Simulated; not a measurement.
# C2H4AlN: a spread of methods and bases, part 2 of 2

Gaussian basis; the settings change from run to run.

### 7 wB97/cc-pVTZ-DK

This run has atoms shaken by 0.15 Å, the search for lower states set to full.

in.yaml

```yaml
crystal:
  periodic: [false, false, false]
  atoms:
    - {symbol: C, position_ang: [0.009732, 2.307731, 0.523673]}
    - {symbol: C, position_ang: [-0.020614, 0.671285, 0.226899]}
    - {symbol: N, position_ang: [0.039861, -0.632368, -0.133678]}
    - {symbol: Al, position_ang: [0.327817, -2.207560, -0.448752]}
    - {symbol: H, position_ang: [-0.572611, 2.259614, -0.475341]}
    - {symbol: H, position_ang: [0.059515, 2.761834, 1.150640]}
    - {symbol: H, position_ang: [0.119946, -2.858009, -2.031958]}
    - {symbol: H, position_ang: [0.760660, -2.823810, 1.049705]}
basis:
  gaussian: {orbitals: cc-pVTZ-DK}
hamiltonian: {xc: {name: wB97}}
scf: {lower_state_search: full}
output: {forces: true}
```

On the command line:

```
> dft run in.yaml --threads 2 --pin off --events-out ev --progress --plain --max-ram 4352MiB
```

Log (excerpt; [...] marks lines left out):

```text
Functional definition: wB97
  name "wB97"
  cite "Chai & Head-Gordon, J. Chem. Phys. 128, 084106 (2008) doi:10.1063/1.2834918"
  cite "Becke, J. Chem. Phys. 107, 8554 (1997) doi:10.1063/1.475007"
[...]
  # The coefficients of nought are those of the uniform gas.
[...]
      + integral(e_c_pw_opposite_spin*poly(b97_u_opposite, 1, cos1, cos2, cos3, cos4))
1018 factors; their error is unknown
336 factors; integrals over basis functions are off by at most 3.0e-5 eV
[...]
mean field -10231.58758184 eV, -376.0039084133 hartree, gradient 4.0e-5 eV, S^2 0.000000; 0 other end points of the search recorded, 0 dependent functions left out
[...]
reference -10231.58756961 eV, -376.0039079640 hartree; 18, 18 occupied and 162, 162 virtual orbitals, 1018 factors
Total energy: -10231.58756961 eV, -376.0039079640 hartree
Relativity: scalar
Atom 0 at     0.009732     2.307731     0.523673 Å, force    -3.313370   -26.028508   -28.971026 eV/Å
Atom 1 at    -0.020614     0.671285     0.226899 Å, force     1.399391    -2.415737     0.932253 eV/Å
Atom 2 at     0.039861    -0.632368    -0.133678 Å, force    -1.407520    14.830496     3.036828 eV/Å
Atom 3 at     0.327817    -2.207560    -0.448752 Å, force     0.926571    -5.286543    -0.872017 eV/Å
Atom 4 at    -0.572611     2.259614    -0.475341 Å, force     0.759309     2.299755     1.750323 eV/Å
Atom 5 at     0.059515     2.761834     1.150640 Å, force     1.621117    16.186595    23.814107 eV/Å
Atom 6 at     0.119946    -2.858009    -2.031958 Å, force     0.227480     0.521417     1.578203 eV/Å
Atom 7 at     0.760660    -2.823810     1.049705 Å, force    -0.212977    -0.107475    -1.268671 eV/Å
Dipole moment:    -0.078053    -0.044229    -0.067682 e Å
```

It took 6.5 s on 2 threads of Arm Neoverse V2, shared host.

Largest force 39.087 eV/Å, dipole 0.54 D.

### 8 B2GP-PLYP/aug-cc-pVTZ

in.yaml

```yaml
crystal:
  periodic: [false, false, false]
  atoms:
    - {symbol: C, position_ang: [-0.215734, 2.071919, 0.367363]}
    - {symbol: C, position_ang: [-0.074922, 0.786082, 0.136231]}
    - {symbol: N, position_ang: [0.053251, -0.384475, -0.074254]}
    - {symbol: Al, position_ang: [0.241834, -2.114336, -0.386352]}
    - {symbol: H, position_ang: [-0.544041, 2.731278, -0.423366]}
    - {symbol: H, position_ang: [-0.003523, 2.472131, 1.348470]}
    - {symbol: H, position_ang: [-0.089742, -2.613967, -1.843439]}
    - {symbol: H, position_ang: [0.725077, -3.005933, 0.819548]}
basis:
  gaussian: {orbitals: aug-cc-pVTZ}
hamiltonian: {xc: {name: B2GP-PLYP}}
```

Launched as before.

Log (excerpt; [...] marks lines left out):

```text
Functional definition: B2GP-PLYP
  name "B2GP-PLYP"
  cite "Karton, Tarnopolsky, Lamère, Schatz & Martin, J. Phys. Chem. A 112, 12868 (2008) doi:10.1021/jp801805p"
  cite "Becke, Phys. Rev. A 38, 3098 (1988) doi:10.1103/PhysRevA.38.3098"
  cite "Lee, Yang & Parr, Phys. Rev. B 37, 785 (1988) doi:10.1103/PhysRevB.37.785"
[...]
1610 factors; integrals over basis functions are off by at most 1.2e-3 eV
[...]
mean field -10212.22315834 eV, -375.2922789754 hartree, gradient 6.4e-6 eV, S^2 0.000000; 0 other end points of the search recorded, 0 dependent functions left out
8 core orbitals not correlated: weight in the atoms' cores, before any rotation towards them, 1.000 or more for the frozen orbitals, at most 0.000 for the correlated occupied ones
reference -10212.22331108 eV, -375.2922845885 hartree; 10, 10 occupied and 262, 262 virtual orbitals, 1610 factors
second order -18.79742709 eV of doubles, -0.00000000 eV of singles
Total energy: -10218.99038483 eV, -375.5409699619 hartree
```

It took 11 s on 2 threads of Arm Neoverse V2, shared host; peak memory 0.86 GiB.

### 9 B2GP-PLYP/def2-TZVPD

Options: the search for lower states set to light.

Changes to in.yaml since step 8:

```diff
@@ -12,3 +12,5 @@
 basis:
-  gaussian: {orbitals: aug-cc-pVTZ}
+  gaussian: {orbitals: def2-TZVPD}
 hamiltonian: {xc: {name: B2GP-PLYP}}
+scf: {lower_state_search: light}
+output: {forces: true}
```

Launched as before.

Log (excerpt; [...] marks lines left out):

```text
Functional definition: B2GP-PLYP
  name "B2GP-PLYP"
  cite "Karton, Tarnopolsky, Lamère, Schatz & Martin, J. Phys. Chem. A 112, 12868 (2008) doi:10.1021/jp801805p"
  cite "Becke, Phys. Rev. A 38, 3098 (1988) doi:10.1103/PhysRevA.38.3098"
  cite "Lee, Yang & Parr, Phys. Rev. B 37, 785 (1988) doi:10.1103/PhysRevB.37.785"
[...]
1273 factors; integrals over basis functions are off by at most 8.3e-4 eV
[...]
mean field -10212.24332816 eV, -375.2930202028 hartree, gradient 6.2e-6 eV, S^2 0.000000; 0 other end points of the search recorded, 0 dependent functions left out
8 core orbitals not correlated: weight in the atoms' cores, before any rotation towards them, 1.000 or more for the frozen orbitals, at most 0.000 for the correlated occupied ones
reference -10212.24346430 eV, -375.2930252056 hartree; 10, 10 occupied and 172, 172 virtual orbitals, 1273 factors
second order -18.22938216 eV of doubles, -0.00000000 eV of singles
[...]
Total energy: -10218.80604187 eV, -375.5341954834 hartree
Atom 0 at    -0.215734     2.071919     0.367363 Å, force    -0.036930     0.336604     0.060346 eV/Å
Atom 1 at    -0.074922     0.786082     0.136231 Å, force    -0.012364     0.113416     0.020455 eV/Å
Atom 2 at     0.053251    -0.384475    -0.074254 Å, force     0.024535    -0.225566    -0.040695 eV/Å
Atom 3 at     0.241834    -2.114336    -0.386352 Å, force     0.021699    -0.198493    -0.035821 eV/Å
Atom 4 at    -0.544041     2.731278    -0.423366 Å, force     0.035224    -0.076446     0.082148 eV/Å
Atom 5 at    -0.003523     2.472131     1.348470 Å, force    -0.021333    -0.049278    -0.104519 eV/Å
Atom 6 at    -0.089742    -2.613967    -1.843439 Å, force     0.031968     0.031862     0.130767 eV/Å
Atom 7 at     0.725077    -3.005933     0.819548 Å, force    -0.042799     0.067902    -0.112682 eV/Å
Dipole moment:     0.011015    -0.101494    -0.018287 e Å
```

It took 13 s on 2 threads of Arm Neoverse V2, shared host; peak memory 0.61 GiB.

Largest force 0.344 eV/Å, dipole 0.50 D.

### 10 PBE/cc-pVTZ-DK

Set apart from the defaults: D4 dispersion, the search for lower states set to light.

Changes to in.yaml since step 9:

```diff
@@ -12,4 +12,4 @@
 basis:
-  gaussian: {orbitals: def2-TZVPD}
-hamiltonian: {xc: {name: B2GP-PLYP}}
+  gaussian: {orbitals: cc-pVTZ-DK}
+hamiltonian: {xc: {name: PBE}, dispersion: d4}
 scf: {lower_state_search: light}
```

Launched as before.

Log (excerpt; [...] marks lines left out):

```text
Functional definition: PBE
  name "PBE"
  cite "Perdew, Burke & Ernzerhof, Phys. Rev. Lett. 77, 3865 (1996) doi:10.1103/PhysRevLett.77.3865"
  parent pbe
[...]
1018 factors; their error is unknown
[...]
mean field -10232.08981046 eV, -376.0223649749 hartree, gradient 4.1e-5 eV, S^2 0.000000; 0 other end points of the search recorded, 0 dependent functions left out
[...]
reference -10232.08985544 eV, -376.0223666278 hartree; 18, 18 occupied and 162, 162 virtual orbitals, 1018 factors
Total energy: -10232.22067461 eV, -376.0271741435 hartree
Relativity: scalar
Atom 0 at    -0.215734     2.071919     0.367363 Å, force    -0.023355     0.212971     0.038172 eV/Å
Atom 1 at    -0.074922     0.786082     0.136231 Å, force    -0.058529     0.535301     0.096341 eV/Å
Atom 2 at     0.053251    -0.384475    -0.074254 Å, force     0.067558    -0.617474    -0.111017 eV/Å
Atom 3 at     0.241834    -2.114336    -0.386352 Å, force     0.034843    -0.319077    -0.057488 eV/Å
Atom 4 at    -0.544041     2.731278    -0.423366 Å, force    -0.068891     0.169693    -0.147457 eV/Å
Atom 5 at    -0.003523     2.472131     1.348470 Å, force     0.037382     0.118844     0.199507 eV/Å
Atom 6 at    -0.089742    -2.613967    -1.843439 Å, force    -0.036352    -0.030011    -0.146285 eV/Å
Atom 7 at     0.725077    -3.005933     0.819548 Å, force     0.047342    -0.070247     0.128227 eV/Å
Dipole moment:     0.000173    -0.002243    -0.000423 e Å
```

Wall time 1.9 s (2 threads of Arm Neoverse V2, shared host).

Largest force 0.631 eV/Å, dipole 0.01 D.

### 11 The runs in one table

```csv
level,charge,multiplicity,geometry,functions,energy (eV),time
BHLYP/aug-cc-pVTZ,0,1,relaxed,280,-10224.816,8 s
B2PLYP/def2-mTZVP,0,1,scaled,91,-10218.779,3.7 s
revPBE0/def2-TZVPP,0,1,scaled,191,-10221.252,2.8 s
wPBEh/6-31G,0,1,shaken,48,-10216.272,0.95 s
PBEsol/aug-pcseg-2,0,1,shaken,280,-10184.336,9 s
wB97/cc-pVTZ-DK,0,1,shaken,180,-10231.588,6.5 s
B2GP-PLYP/aug-cc-pVTZ,0,1,relaxed,280,-10218.990,11 s
B2GP-PLYP/def2-TZVPD,0,1,relaxed,190,-10218.806,13 s
PBE/cc-pVTZ-DK,0,1,relaxed,180,-10232.221,1.9 s
```

### 12 What came out

This closing draws on all 2 parts.

| quantity | value |
| --- | --- |
| runs | 9 |
| quickest | wPBEh/6-31G, 0.95 s |
| slowest | B2GP-PLYP/def2-TZVPD, 13 s |
| spread of total energies, same state and geometry | 13.4 eV |
| dipole, same state and geometry | 0.01 to 0.50 D |

**Reading.** Run time spans a factor of 13, from wPBEh/6-31G to B2GP-PLYP/def2-TZVPD. The jobs differ in tasks and options as well as level. Some of these runs are scalar-relativistic and others not, which shifts the totals of all-electron atoms past neon by eV; core potentials, where a basis has them, take the core out of the total altogether. At the PBE0-D4/def2-TZVP geometry and in the same state, runs without warnings or point charges leave forces up to 0.94 eV/Å (BHLYP/aug-cc-pVTZ), against 39.1 eV/Å where the atoms were moved.
